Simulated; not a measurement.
# InSe: a line through a two-coordinate scan, part 2 of 2

Aim: follow the energy of InSe (C2/m, No. 12; 8 atoms in the cell) along one coordinate, amplitude of mode 4 (11 cm⁻¹), with the other held at amplitude of mode 5 (14 cm⁻¹) = −0.509 Å.

DFT PBE, scalar-relativistic, plane waves, PAW.

## (6) Point (−0.28 Å, −0.509 Å)

Contents of input.yaml:

```yaml
crystal:
  lattice:
    - [0.0, -4.12475815, 0.0]
    - [-5.7418854069, -2.062379075, 0.1306417556]
    - [-2.4171919175, -2.062379075, -10.7900958884]
  atoms:
    - { symbol: In, position: [0.9490586062, 0.7180600244, 0.5195882989] }
    - { symbol: In, position: [0.826743302, 0.2836395642, 0.9271082961] }
    - { symbol: In, position: [0.0509413938, 0.7819399756, -0.0195882989] }
    - { symbol: In, position: [0.173256698, 0.2163604358, 0.5728917039] }
    - { symbol: Se, position: [0.6075425007, 0.5471438354, 0.1065728029] }
    - { symbol: Se, position: [0.7251160215, -0.017254663, 0.6982209803] }
    - { symbol: Se, position: [0.3924574993, 0.9528561646, 0.3934271971] }
    - { symbol: Se, position: [0.2748839785, 0.517254663, 0.8017790197] }
basis:
  ecutwfc: 420
kpoints:
  mp_grid: { grid: [8, 8, 8] }
hamiltonian:
  xc: pbe
  pseudopotentials: { kind: paw, paw: { folder: soft_1 } }
scf:
  occupations: { method: gaussian, width: 0.05 }
output:
  forces: true
  stress: true
  eigenvalues: true
```

The run is started by

```console
dft run input.yaml --threads 4 --pin off --max-ram 8192MiB --backend cpu --events-out ev --progress --plain --runs-dir out
```

Standard output (excerpt; [...] marks lines left out):

```text
Warning: RAYON_NUM_THREADS=4 ignored (pool sized by the plan → 4); use --threads N
[...]
Pseudopotentials: kind: paw
Pseudopotential: In, paw, valence charge 13, recommended cutoff 420 eV (normal), <dir>
Pseudopotential: Se, paw, valence charge 16, recommended cutoff 420 eV (normal), <dir>
Functional definition: PBE
[...]
Crystal: 8 atoms, lattice volume = 256.854 Å³
Basis set: ecut = 420 eV, 5015 PW (Γ), exchange–correlation on 60×90×160 points (8 copies of the dense FFT grid, shifted against one another)
Bands: 70, of which v1, the nominal top of the filled ones, is band 58 counted from 1 (57 counted from 0)
Symmetry: 2 space group operations
Space group: P-1 (ITA 2), of the structure as read, at distance tolerance 6.4e-5 Å
k-points: 260 of 512
[...]
SCF iter   1: F=—  HF=-44273.785442 eV  |F-HF|=—  |Δ(HF+E_count)|=         —  Δρ=3.83e-2  dr2=7.55e0  ethr=3.10e-3  ⟨swp⟩=6.2  Hψ=70565  notcnv=0  defer=32
[...]
SCF iter  10: F=-44271.665811 eV  HF=-44271.665811 eV  |F-HF|=3.93e-8  |Δ(HF+E_count)|=   4.88e-7  Δρ=2.27e-6  dr2=2.07e-8  ethr=8.62e-11  ⟨swp⟩=11.2  Hψ=80195  notcnv=0
[...]
SCF converged after 10 iterations
Free energy (F): -44271.665811 eV
[...]
E sigma→0 (E₀):  -44271.665811 eV
Fermi energy:    6.332863 eV
[...]
--- Forces (eV/Å), atoms counted from 1 ---
  atom   1  In     0.08206088     0.06167364     0.19507435
  atom   2  In     0.07134650     0.01327974    -0.21937311
  atom   3  In    -0.08206088    -0.06167364    -0.19507435
  atom   4  In    -0.07134650    -0.01327974     0.21937311
  atom   5  Se     0.00796665    -0.02632450     0.01696933
  atom   6  Se    -0.29364653     0.41601545     0.28692276
  atom   7  Se    -0.00796665     0.02632450    -0.01696933
  atom   8  Se     0.29364653    -0.41601545    -0.28692276
[...]
--- Stress (GPa, compression-positive) ---
        1.249807      -0.664390      -0.215897
       -0.664390       0.843468       0.605444
       -0.215897       0.605444       1.118096
  P = ⅓ Tr σ = 1.0705 GPa (10.705 kbar)
--- Band table (eV; the first three rows and the last of 260) ---
[...]
```

It took 34 s on 4 threads of Intel Xeon 6975P-C (Granite Rapids), shared host; peak memory 2.8 GiB.

On the map this point reads 0.271 eV.

## (7) Point (−0.14 Å, −0.509 Å)

Contents of input.yaml:

```yaml
crystal:
  lattice:
    - [0.0, -4.12475815, 0.0]
    - [-5.7418854069, -2.062379075, 0.1306417556]
    - [-2.4171919175, -2.062379075, -10.7900958884]
  atoms:
    - { symbol: In, position: [0.9151172223, 0.7180600244, 0.5195882989] }
    - { symbol: In, position: [0.8606846859, 0.2836395642, 0.9271082961] }
    - { symbol: In, position: [0.0848827777, 0.7819399756, -0.0195882989] }
    - { symbol: In, position: [0.1393153141, 0.2163604358, 0.5728917039] }
    - { symbol: Se, position: [0.6403420908, 0.5471438354, 0.1065728029] }
    - { symbol: Se, position: [0.6923164314, -0.017254663, 0.6982209803] }
    - { symbol: Se, position: [0.3596579092, 0.9528561646, 0.3934271971] }
    - { symbol: Se, position: [0.3076835686, 0.517254663, 0.8017790197] }
basis:
  ecutwfc: 420
kpoints:
  mp_grid: { grid: [8, 8, 8] }
hamiltonian:
  xc: pbe
  pseudopotentials: { kind: paw, paw: { folder: soft_1 } }
scf:
  occupations: { method: gaussian, width: 0.05 }
output:
  forces: true
  stress: true
  eigenvalues: true
```

The run is started by

```console
dft run input.yaml --threads 4 --pin off --max-ram 8192MiB --backend cpu --events-out ev --progress --plain --runs-dir out
```

Standard output (excerpt; [...] marks lines left out):

```text
Warning: RAYON_NUM_THREADS=4 ignored (pool sized by the plan → 4); use --threads N
[...]
Pseudopotentials: kind: paw
Pseudopotential: In, paw, valence charge 13, recommended cutoff 420 eV (normal), <dir>
Pseudopotential: Se, paw, valence charge 16, recommended cutoff 420 eV (normal), <dir>
Functional definition: PBE
[...]
Crystal: 8 atoms, lattice volume = 256.854 Å³
Basis set: ecut = 420 eV, 5015 PW (Γ), exchange–correlation on 60×90×160 points (8 copies of the dense FFT grid, shifted against one another)
Bands: 70, of which v1, the nominal top of the filled ones, is band 58 counted from 1 (57 counted from 0)
Symmetry: 2 space group operations
Space group: P-1 (ITA 2), of the structure as read, at distance tolerance 6.4e-5 Å
k-points: 260 of 512
[...]
SCF iter   1: F=—  HF=-44273.883358 eV  |F-HF|=—  |Δ(HF+E_count)|=         —  Δρ=3.83e-2  dr2=7.57e0  ethr=3.10e-3  ⟨swp⟩=6.2  Hψ=70652  notcnv=0  defer=42
[...]
SCF iter  10: F=-44271.766563 eV  HF=-44271.766563 eV  |F-HF|=3.73e-8  |Δ(HF+E_count)|=   4.53e-7  Δρ=2.03e-6  dr2=1.56e-8  ethr=8.62e-11  ⟨swp⟩=11.1  Hψ=80584  notcnv=0
[...]
SCF converged after 10 iterations
Free energy (F): -44271.766563 eV
[...]
E sigma→0 (E₀):  -44271.766563 eV
Fermi energy:    6.281941 eV
[...]
--- Forces (eV/Å), atoms counted from 1 ---
  atom   1  In     0.06571611     0.03024692     0.12042194
  atom   2  In     0.04448461     0.00803981    -0.19048025
  atom   3  In    -0.06571611    -0.03024692    -0.12042194
  atom   4  In    -0.04448461    -0.00803981     0.19048025
  atom   5  Se     0.00857989    -0.01402756     0.01844671
  atom   6  Se    -0.14469072     0.21281556     0.18148813
  atom   7  Se    -0.00857989     0.01402756    -0.01844671
  atom   8  Se     0.14469072    -0.21281556    -0.18148813
[...]
--- Stress (GPa, compression-positive) ---
        0.953805      -0.345431      -0.079404
       -0.345431       0.744597       0.306290
       -0.079404       0.306290       0.735353
  P = ⅓ Tr σ = 0.8113 GPa (8.113 kbar)
--- Band table (eV; the first three rows and the last of 260) ---
[...]
```

It took 34 s on 4 threads of Intel Xeon 6975P-C (Granite Rapids), shared host; peak memory 2.8 GiB.

That is 0.170 eV from the zero.

## (8) Grid point (0.00 Å, −0.509 Å)

Contents of input.yaml:

```yaml
crystal:
  lattice:
    - [0.0, -4.12475815, 0.0]
    - [-5.7418854069, -2.062379075, 0.1306417556]
    - [-2.4171919175, -2.062379075, -10.7900958884]
  atoms:
    - { symbol: In, position: [0.8811758383, 0.7180600244, 0.5195882989] }
    - { symbol: In, position: [0.8946260699, 0.2836395642, 0.9271082961] }
    - { symbol: In, position: [0.1188241617, 0.7819399756, -0.0195882989] }
    - { symbol: In, position: [0.1053739301, 0.2163604358, 0.5728917039] }
    - { symbol: Se, position: [0.6731416809, 0.5471438354, 0.1065728029] }
    - { symbol: Se, position: [0.6595168413, -0.017254663, 0.6982209803] }
    - { symbol: Se, position: [0.3268583191, 0.9528561646, 0.3934271971] }
    - { symbol: Se, position: [0.3404831587, 0.517254663, 0.8017790197] }
basis:
  ecutwfc: 420
kpoints:
  mp_grid: { grid: [8, 8, 8] }
hamiltonian:
  xc: pbe
  pseudopotentials: { kind: paw, paw: { folder: soft_1 } }
scf:
  occupations: { method: gaussian, width: 0.05 }
output:
  forces: true
  stress: true
  eigenvalues: true
```

The run is started by

```console
dft run input.yaml --threads 4 --pin off --max-ram 8192MiB --backend cpu --events-out ev --progress --plain --runs-dir out
```

Standard output (excerpt; [...] marks lines left out):

```text
Warning: RAYON_NUM_THREADS=4 ignored (pool sized by the plan → 4); use --threads N
[...]
Pseudopotentials: kind: paw
Pseudopotential: In, paw, valence charge 13, recommended cutoff 420 eV (normal), <dir>
Pseudopotential: Se, paw, valence charge 16, recommended cutoff 420 eV (normal), <dir>
Functional definition: PBE
[...]
Crystal: 8 atoms, lattice volume = 256.854 Å³
Basis set: ecut = 420 eV, 5015 PW (Γ), exchange–correlation on 60×90×160 points (8 copies of the dense FFT grid, shifted against one another)
Bands: 70, of which v1, the nominal top of the filled ones, is band 58 counted from 1 (57 counted from 0)
Symmetry: 4 space group operations
Space group: C2/m (ITA 12), of the structure as read, at distance tolerance 6.4e-5 Å
k-points: 150 of 512
[...]
SCF iter   1: F=—  HF=-44273.916490 eV  |F-HF|=—  |Δ(HF+E_count)|=         —  Δρ=3.83e-2  dr2=7.58e0  ethr=3.10e-3  ⟨swp⟩=6.2  Hψ=40734  notcnv=0  defer=35
[...]
SCF iter  10: F=-44271.800408 eV  HF=-44271.800408 eV  |F-HF|=3.62e-8  |Δ(HF+E_count)|=   4.40e-7  Δρ=2.01e-6  dr2=1.52e-8  ethr=8.62e-11  ⟨swp⟩=11.1  Hψ=46510  notcnv=0
[...]
SCF converged after 10 iterations
Free energy (F): -44271.800408 eV
[...]
E sigma→0 (E₀):  -44271.800408 eV
Fermi energy:    6.264205 eV
[...]
--- Forces (eV/Å), atoms counted from 1 ---
  atom   1  In     0.05992559     0.00000000     0.09495873
  atom   2  In     0.03497818    -0.00000000    -0.18084562
  atom   3  In    -0.05992559    -0.00000000    -0.09495873
  atom   4  In    -0.03497818     0.00000000     0.18084562
  atom   5  Se     0.00869186     0.00000000     0.01903647
  atom   6  Se    -0.09397898     0.00000000     0.14647718
  atom   7  Se    -0.00869186    -0.00000000    -0.01903647
  atom   8  Se     0.09397898    -0.00000000    -0.14647718
[...]
--- Stress (GPa, compression-positive) ---
        0.854991      -0.000000      -0.032175
       -0.000000       0.705318       0.000000
       -0.032175       0.000000       0.605778
  P = ⅓ Tr σ = 0.7220 GPa (7.220 kbar)
--- Band table (eV; the first three rows and the last of 150) ---
[...]
```

Run time: 19 s. Hardware: 4 threads of Intel Xeon 6975P-C (Granite Rapids), shared host; peak memory 1.9 GiB.

Energy on the map's scale: 0.137 eV.

## (9) The line in numbers

The summary covers parts 1 to 2.

```
amplitude of mode 4 (11 cm⁻¹), largest displacement (Å)  step  energy (eV)  slope (eV per Å)  pressure (GPa)  band gap on the k-mesh (eV)  largest force on an atom (eV/Å)
                                                  −0.70     3        0.876             −1.62            2.47                         0.85                             1.63
                                                  −0.56     –        0.646             −1.62            1.97                         0.96                             1.28
                                                  −0.42     4        0.434             −1.36            1.47                         1.07                             0.92
                                                  −0.28     6        0.271             −0.95            1.07                         1.11                             0.58
                                                  −0.14     7        0.170             −0.48            0.81                         1.10                             0.32
                                                   0.00     8        0.137              0.00            0.72                         1.09                             0.18
                                                   0.14     –        0.170              0.48            0.81                         1.10                             0.32
                                                   0.28     –        0.271              0.95            1.07                         1.11                             0.58
                                                   0.42     –        0.434              1.36            1.47                         1.07                             0.92
                                                   0.56     –        0.646              1.62            1.97                         0.96                             1.28
                                                   0.70     –        0.876              1.62            2.47                         0.85                             1.63
```

Energies count from the relaxed high-symmetry cell. Rows without a step come from runs not printed here or follow by symmetry. Slopes come from the forces (and the stress, where the cell changes), not from differences of energies.

```csv
run,outcome
"step 5, run with mp_grid.grid [12, 12, 12], mixing.algorithm broyden, mixing.beta 0.7, ecutwfc left out (against step 4)",0.0 meV/atom
```

Of the points computed the energy is lowest at 0.00 Å, 0.137 eV from the zero. A fit to energies and slopes at the lowest point and its two neighbours puts the minimum at 0.000 Å, with a curvature of about 3.5 eV per Å². The highest point computed, at −0.70 Å, lies 0.740 eV above the lowest. This is one cut through a surface in two coordinates; the map's lowest point lies off it.

The gaps are Kohn-Sham values of a semilocal functional, not quasiparticle or optical gaps. Such gaps usually fall short of the measured ones. Spin-orbit coupling is left out, though the cell holds In; it can move the gap. The cell is layered and no dispersion term is used, so the spacing and stiffness across the layers are uncertain.
